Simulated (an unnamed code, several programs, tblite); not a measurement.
Energy against volume for CeO₂ (Fm-3m) from a database of computed structures, at fixed shape and fractional coordinates, computed by several methods (PBE and r2SCAN, where shown, with plane waves in the unnamed code); the cell shown is that of r2SCAN. It is cubic, Fm-3m (No. 225); conventional cell a = 5.437 Å, 13.40 Å³ an atom. Ce is surrounded by 8 O at 2.35 Å; O is surrounded by 4 Ce at 2.35 Å. The values are computed, spin-unpolarised, and not measurements. Energies count from each curve's lowest point; fits are third-order Birch-Murnaghan.

```yaml
crystal:
  lattice:
    - [0.00000, 2.71865, 2.71865]
    - [2.71865, 0.00000, 2.71865]
    - [2.71865, 2.71865, 0.00000]
  atoms:
    - { symbol: Ce, position: [0.00000, 0.00000, 0.00000] }
    - { symbol: O, position: [0.25000, 0.25000, 0.25000] }
    - { symbol: O, position: [0.75000, 0.75000, 0.75000] }
```

r2SCAN, on the shape of its own relaxed cell:
```tsv
V (Å³/atom)	E (meV/atom)
12.592	32.24
12.994	7.64
13.396	0.00
13.798	6.81
14.200	25.92
```
V₀ = 13.40 Å³ an atom and B₀ = 191 GPa.

PBE, on the shape of its own relaxed cell:
```
V (Å³/atom)  E (meV/atom)
     12.781         29.78
     13.189          6.94
     13.597          0.00
     14.005          6.30
     14.413         23.96
```
V₀ = 13.60 Å³ an atom and B₀ = 175 GPa.

GFN1-xTB (tblite), on the shape of the cell shown, as a cluster of 96 atoms at the zone centre:
```
V (Å³/atom)  E (meV/atom)
     11.788          0.00
     12.592       4350.92
     13.396      13118.72
     14.200      24353.60
     15.003      35214.96
```
This method gives a far smaller gap than DFT in a full basis, or none.
The lowest point is an end point, so the minimum isn't bracketed.

light PBE (260 eV, its own mesh), on the shape of the cell shown:
```
V (Å³/atom)  E (meV/atom)
     12.324        116.20
     12.860         35.59
     13.396         44.44
     13.932          0.00
     14.467         26.78
     15.003         76.89
```
The points scatter about a smooth fit, as a low cutoff and a light mesh can make them, so no fit is quoted.

Spin-orbit coupling is left out.

Wall times, where recorded: PBE single point in the unnamed code (11 runs, 3 atoms), 0.21 to 0.33 s each on 2 threads; r2SCAN single point in the unnamed code (5 runs, 3 atoms), 0.84 to 1.1 s each on 2 threads. They ran on AMD EPYC 9R45 (Zen 5). Each time covers all that its run computed. The hosts were shared, so the times are rough. The unnamed code was a development build.
